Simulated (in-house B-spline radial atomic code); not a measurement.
**Hs⁶³⁺: excited configurations**

Aim: the energies of several excited configurations of Hs⁶³⁺ above a reference configuration, each from its own self-consistent run.

Method: Dirac-Hartree-Fock, average of configuration, Fermi nucleus, basis-set limit. Code: in-house B-spline radial atomic code version 1.

### 1 The atom as given

- element: hassium (Z = 108)
- charge: +63
- electrons: 45
- configuration: [Kr] 4d9
- Hamiltonian: Dirac-Coulomb
- nucleus: Fermi, rms radius 5.967 fm

The outer shells:

[Kr] 4d9
```
[Kr] core
4d [↑↓][↑↓][↑↓][↑↓][↑ ]
```

The boxes draw the filling by Hund's rule, which heavy ions in jj coupling don't follow; these runs average over all states of the configuration.

Settings, as recorded:

```ini
Z = 108
electrons = 45.0
configuration = [Kr] 4d9
hamiltonian = dirac
method = hf
spin_polarised = False
nucleus = fermi
rms_radius = 5.966643181944908
mass_number = 269
atomic_mass = 269.133649
speed_of_light = 137.035999084
```

This reference run was done before. Its total energy is -39667.461013 hartree, and its levels are (the highest eight at most):

| orbital | occupation | energy (eV) | <r> (bohr) |
| --- | --- | --- | --- |
| 3p3/2 | 4 | -10255.5 | 0.1263 |
| 3d3/2 | 4 | -9539.30 | 0.1080 |
| 3d5/2 | 6 | -9150.34 | 0.1140 |
| 4s1/2 | 2 | -5841.16 | 0.2316 |
| 4p1/2 | 2 | -5615.17 | 0.2264 |
| 4p3/2 | 4 | -4900.93 | 0.2587 |
| 4d3/2 | 3.6 | -4563.17 | 0.2465 |
| 4d5/2 | 5.4 | -4434.50 | 0.2550 |

### 2 Run with [Kr] 4d8 5s1

Settings: those of step 1 with these lines changed.

```diff
@@ -2,3 +2,3 @@
 electrons = 45.0
-configuration = [Kr] 4d9
+configuration = [Kr] 4d8 5s1
 hamiltonian = dirac
```

From the run's result record (rounded, not every field):

```text
{
  "status": "converged",
  "scf [iteration, energy, orbital gradient]": [
    [1, -39446.8890122, 16.5],
    [2, -39619.3691773, 1.81],
    [3, -39622.114655, 0.774],
    [4, -39622.623263, 0.331],
    [5, -39622.7363641, 0.0472],
    [6, -39622.738655, 0.000328],
    [7, -39622.7386551, 7.65e-06],
    [8, -39622.7386551, 8.24e-08]
  ],
  "energy [hartree]": {"total": -39622.7386551, "kinetic": 55487.8334512, "nuclear": -101965.393149, "coulomb": 7328.02321648, "exact_exchange": -473.202173429},
  "breit [hartree]": {"gaunt": 74.4005, "retardation": -7.468643, "frequency_dependence": -2.167532},
  "qed [hartree]": {"self_energy": 71.5665, "uehling": -23.74934, "wichmann_kroll": 1.466872},
  "recoil [hartree]": 0.04311514,
  "total_with_corrections [hartree]": -39508.6471764,
  "orbitals [hartree, bohr; first row names the columns]": [
    ["name", "occ", "eps", "<r>"],
    ["1s1/2", 2.0, -6546.2598, 0.010518],
    ["2s1/2", 2.0, -1421.9957, 0.043166],
    ["2p1/2", 2.0, -1383.7235, 0.033916],
    ["2p3/2", 4.0, -1058.8037, 0.046539],
    ["3s1/2", 2.0, -475.94209, 0.11288],
    ["3p1/2", 2.0, -458.35913, 0.1048],
    ["3p3/2", 4.0, -378.17927, 0.12625],
    ["3d3/2", 4.0, -351.90675, 0.10796],
    ["3d5/2", 6.0, -337.59166, 0.11391],
    ["4s1/2", 2.0, -215.55555, 0.23116],
    ["4p1/2", 2.0, -207.16776, 0.226],
    ["4p3/2", 4.0, -180.80801, 0.25824],
    ["4d3/2", 3.2, -168.5374, 0.24586],
    ["4d5/2", 4.8, -163.78464, 0.25429],
    ["5s1/2", 1.0, -120.08357, 0.40242]
  ],
  "sum_r [bohr^k]": {"-1": 944.7322, "1": 6.774061, "2": 1.592571},
  "energy_minus_base [hartree]": 44.7223582,
  "energy_minus_base_with_corrections [hartree]": 44.8041208
}
```

It took 0.53 s on 1 thread, shared host.

energy_minus_base is the energy less that of the reference run.

### 3 Configuration [Kr] 4d8 6d1

Settings: those of step 2 with these lines changed.

```diff
@@ -2,3 +2,3 @@
 electrons = 45.0
-configuration = [Kr] 4d8 5s1
+configuration = [Kr] 4d8 6d1
 hamiltonian = dirac
```

From the record:

```text
{
  "status": "converged",
  "scf [iteration, energy, orbital gradient]": [
    [1, -39391.9256651, 16.6],
    [2, -39565.0968114, 1.86],
    [3, -39567.8760593, 0.793],
    [4, -39568.3911219, 0.339],
    [5, -39568.5054571, 0.0486],
    [6, -39568.5078041, 0.000321],
    [7, -39568.5078042, 7.88e-06],
    [8, -39568.5078042, 7.49e-08]
  ],
  "energy [hartree]": {"total": -39568.5078042, "kinetic": 55391.816128, "nuclear": -101772.132111, "coulomb": 7284.04598332, "exact_exchange": -472.237804399},
  "breit [hartree]": {"gaunt": 74.28803, "retardation": -7.455473, "frequency_dependence": -2.170741},
  "qed [hartree]": {"self_energy": 71.41612, "uehling": -23.69476, "wichmann_kroll": 1.463812},
  "recoil [hartree]": 0.04304726,
  "total_with_corrections [hartree]": -39454.6177638,
  "orbitals [hartree, bohr; first row names the columns]": [
    ["name", "occ", "eps", "<r>"],
    ["1s1/2", 2.0, -6547.5852, 0.010518],
    ["2s1/2", 2.0, -1423.0862, 0.043165],
    ["2p1/2", 2.0, -1384.8893, 0.033914],
    ["2p3/2", 4.0, -1059.9174, 0.046537],
    ["3s1/2", 2.0, -476.90941, 0.11288],
    ["3p1/2", 2.0, -459.37697, 0.10478],
    ["3p3/2", 4.0, -379.17005, 0.12623],
    ["3d3/2", 4.0, -352.92414, 0.10794],
    ["3d5/2", 6.0, -338.60193, 0.11388],
    ["4s1/2", 2.0, -216.34954, 0.23109],
    ["4p1/2", 2.0, -208.03079, 0.22586],
    ["4p3/2", 4.0, -181.6234, 0.25794],
    ["4d3/2", 3.2, -169.39025, 0.24558],
    ["4d5/2", 4.8, -164.62531, 0.25396],
    ["6d3/2", 0.4, -66.511739, 0.67813],
    ["6d5/2", 0.6, -65.39734, 0.69048]
  ],
  "sum_r [bohr^k]": {"-1": 942.9412, "1": 7.052684, "2": 1.937944},
  "energy_minus_base [hartree]": 98.9532092,
  "energy_minus_base_with_corrections [hartree]": 98.8335334
}
```

Wall time 0.61 s (1 thread, shared host).

### 4 [Kr] 4d8 5g1

Settings: those of step 3 with these lines changed.

```diff
@@ -2,3 +2,3 @@
 electrons = 45.0
-configuration = [Kr] 4d8 6d1
+configuration = [Kr] 4d8 5g1
 hamiltonian = dirac
```

From the record:

```text
{
  "status": "converged",
  "scf [iteration, energy, orbital gradient]": [
    [1, -39410.1805245, 16.6],
    [2, -39584.1110855, 1.81],
    [3, -39586.8141337, 0.777],
    [4, -39587.3161021, 0.334],
    [5, -39587.4282757, 0.0466],
    [6, -39587.4304869, 0.000309],
    [7, -39587.430487, 8.52e-06],
    [8, -39587.430487, 1.02e-07]
  ],
  "energy [hartree]": {"total": -39587.430487, "kinetic": 55408.8331804, "nuclear": -101843.748702, "coulomb": 7319.94746253, "exact_exchange": -472.462427898},
  "breit [hartree]": {"gaunt": 74.24143, "retardation": -7.447029, "frequency_dependence": -2.170261},
  "qed [hartree]": {"self_energy": 71.41482, "uehling": -23.69508, "wichmann_kroll": 1.463831},
  "recoil [hartree]": 0.04316308,
  "total_with_corrections [hartree]": -39473.5796111,
  "orbitals [hartree, bohr; first row names the columns]": [
    ["name", "occ", "eps", "<r>"],
    ["1s1/2", 2.0, -6546.9246, 0.010518],
    ["2s1/2", 2.0, -1422.385, 0.043164],
    ["2p1/2", 2.0, -1384.2017, 0.033913],
    ["2p3/2", 4.0, -1059.2074, 0.046534],
    ["3s1/2", 2.0, -476.07628, 0.11286],
    ["3p1/2", 2.0, -458.55718, 0.10477],
    ["3p3/2", 4.0, -378.31919, 0.12621],
    ["3d3/2", 4.0, -352.10005, 0.10792],
    ["3d5/2", 6.0, -337.76847, 0.11386],
    ["4s1/2", 2.0, -215.46782, 0.23116],
    ["4p1/2", 2.0, -207.15047, 0.22594],
    ["4p3/2", 4.0, -180.77279, 0.25811],
    ["4d3/2", 3.2, -168.53464, 0.24577],
    ["4d5/2", 4.8, -163.777, 0.2542],
    ["5g7/2", 0.44444, -84.897085, 0.4007],
    ["5g9/2", 0.55556, -84.668553, 0.40284]
  ],
  "sum_r [bohr^k]": {"-1": 943.6044, "1": 6.77137, "2": 1.58775},
  "energy_minus_base [hartree]": 80.0305263,
  "energy_minus_base_with_corrections [hartree]": 79.8716861
}
```

It took 0.76 s on 1 thread, shared host.

### 5 Configuration [Kr] 4d8 7p1

Settings: those of step 4 with these lines changed.

```diff
@@ -2,3 +2,3 @@
 electrons = 45.0
-configuration = [Kr] 4d8 5g1
+configuration = [Kr] 4d8 7p1
 hamiltonian = dirac
```

From the record:

```text
{
  "status": "converged",
  "scf [iteration, energy, orbital gradient]": [
    [1, -39376.1073431, 16.6],
    [2, -39550.0749055, 1.82],
    [3, -39552.783978, 0.777],
    [4, -39553.2877789, 0.333],
    [5, -39553.4003635, 0.0472],
    [6, -39553.4025958, 0.000354],
    [7, -39553.4025959, 5.8e-06],
    [8, -39553.4025959, 5.52e-08]
  ],
  "energy [hartree]": {"total": -39553.4025959, "kinetic": 55381.0456099, "nuclear": -101726.50783, "coulomb": 7264.16980493, "exact_exchange": -472.110180737},
  "breit [hartree]": {"gaunt": 74.29425, "retardation": -7.454914, "frequency_dependence": -2.173216},
  "qed [hartree]": {"self_energy": 71.42509, "uehling": -23.69679, "wichmann_kroll": 1.463965},
  "recoil [hartree]": 0.04303832,
  "total_with_corrections [hartree]": -39439.5011696,
  "orbitals [hartree, bohr; first row names the columns]": [
    ["name", "occ", "eps", "<r>"],
    ["1s1/2", 2.0, -6548.0427, 0.010518],
    ["2s1/2", 2.0, -1423.5904, 0.043165],
    ["2p1/2", 2.0, -1385.3902, 0.033914],
    ["2p3/2", 4.0, -1060.4229, 0.046536],
    ["3s1/2", 2.0, -477.37889, 0.11287],
    ["3p1/2", 2.0, -459.85295, 0.10478],
    ["3p3/2", 4.0, -379.63197, 0.12622],
    ["3d3/2", 4.0, -353.39443, 0.10793],
    ["3d5/2", 6.0, -339.06843, 0.11387],
    ["4s1/2", 2.0, -216.75864, 0.23104],
    ["4p1/2", 2.0, -208.44235, 0.22581],
    ["4p3/2", 4.0, -182.02147, 0.25786],
    ["4d3/2", 3.2, -169.7861, 0.24551],
    ["4d5/2", 4.8, -165.01762, 0.25389],
    ["7p1/2", 0.33333, -53.028084, 0.89204],
    ["7p3/2", 0.66667, -49.590997, 0.95485]
  ],
  "sum_r [bohr^k]": {"-1": 942.5188, "1": 7.299778, "2": 2.383646},
  "energy_minus_base [hartree]": 114.058417,
  "energy_minus_base_with_corrections [hartree]": 113.950128
}
```

It took 0.61 s on 1 thread, shared host.

### 6 [Kr] 4d8 7f1

Settings: those of step 5 with these lines changed.

```diff
@@ -2,3 +2,3 @@
 electrons = 45.0
-configuration = [Kr] 4d8 7p1
+configuration = [Kr] 4d8 7f1
 hamiltonian = dirac
```

From the record:

```text
{
  "status": "converged",
  "scf [iteration, energy, orbital gradient]": [
    [1, -39369.8050933, 16.6],
    [2, -39544.3174437, 1.82],
    [3, -39546.9188023, 0.78],
    [4, -39547.4056583, 0.335],
    [5, -39547.5155166, 0.0467],
    [6, -39547.5175939, 0.00036],
    [7, -39547.517594, 7.11e-06],
    [8, -39547.517594, 1.01e-07]
  ],
  "energy [hartree]": {"total": -39547.517594, "kinetic": 55369.4903196, "nuclear": -101707.601768, "coulomb": 7262.65310394, "exact_exchange": -472.059249864},
  "breit [hartree]": {"gaunt": 74.25294, "retardation": -7.449437, "frequency_dependence": -2.170534},
  "qed [hartree]": {"self_energy": 71.41577, "uehling": -23.69524, "wichmann_kroll": 1.463842},
  "recoil [hartree]": 0.04303624,
  "total_with_corrections [hartree]": -39433.6572281,
  "orbitals [hartree, bohr; first row names the columns]": [
    ["name", "occ", "eps", "<r>"],
    ["1s1/2", 2.0, -6548.1874, 0.010518],
    ["2s1/2", 2.0, -1423.6559, 0.043164],
    ["2p1/2", 2.0, -1385.47, 0.033913],
    ["2p3/2", 4.0, -1060.4803, 0.046535],
    ["3s1/2", 2.0, -477.39441, 0.11287],
    ["3p1/2", 2.0, -459.86962, 0.10477],
    ["3p3/2", 4.0, -379.64642, 0.12622],
    ["3d3/2", 4.0, -353.4142, 0.10793],
    ["3d5/2", 6.0, -339.08647, 0.11387],
    ["4s1/2", 2.0, -216.77693, 0.23105],
    ["4p1/2", 2.0, -208.45942, 0.22583],
    ["4p3/2", 4.0, -182.04231, 0.25788],
    ["4d3/2", 3.2, -169.80993, 0.24553],
    ["4d5/2", 4.8, -165.04189, 0.25391],
    ["7f5/2", 0.42857, -44.981398, 0.97308],
    ["7f7/2", 0.57143, -44.754696, 0.97872]
  ],
  "sum_r [bohr^k]": {"-1": 942.3437, "1": 7.342409, "2": 2.485885},
  "energy_minus_base [hartree]": 119.943419,
  "energy_minus_base_with_corrections [hartree]": 119.794069
}
```

Wall time 0.77 s (1 thread, shared host).

### 7 The excitation energies

| net move | configuration | energy above the reference (eV) | with Breit, QED, recoil (eV) | largest <r> (bohr) |
| --- | --- | --- | --- | --- |
| 4d → 5s | [Kr] 4d8 5s1 | 1216.96 | 1219.18 | 0.402 |
| 4d → 5g | [Kr] 4d8 5g1 | 2177.74 | 2173.42 | 0.403 |
| 4d → 6d | [Kr] 4d8 6d1 | 2692.65 | 2689.40 | 0.690 |
| 4d → 7p | [Kr] 4d8 7p1 | 3103.69 | 3100.74 | 0.955 |
| 4d → 7f | [Kr] 4d8 7f1 | 3263.83 | 3259.76 | 0.979 |

Quantum defects of the promoted electron, δ = n − ζ/√(−2ε) with ζ = 64 and ε its orbital energy in hartree:

| promotion | δ |
| --- | --- |
| 4d → 5s | 0.870 |
| 4d → 5g | 0.085 |
| 4d → 6d | 0.423 |
| 4d → 7p | 0.647 |
| 4d → 7f | 0.243 |

**Reading.** The energies run from 1216.96 eV (4d → 5s) to 3263.83 eV (4d → 7f). Two partly filled shells share a symmetry and can mix in the average, which may lower the energy, for: 4d → 6d. These are averages over configurations, without correlation, not spectroscopic levels.
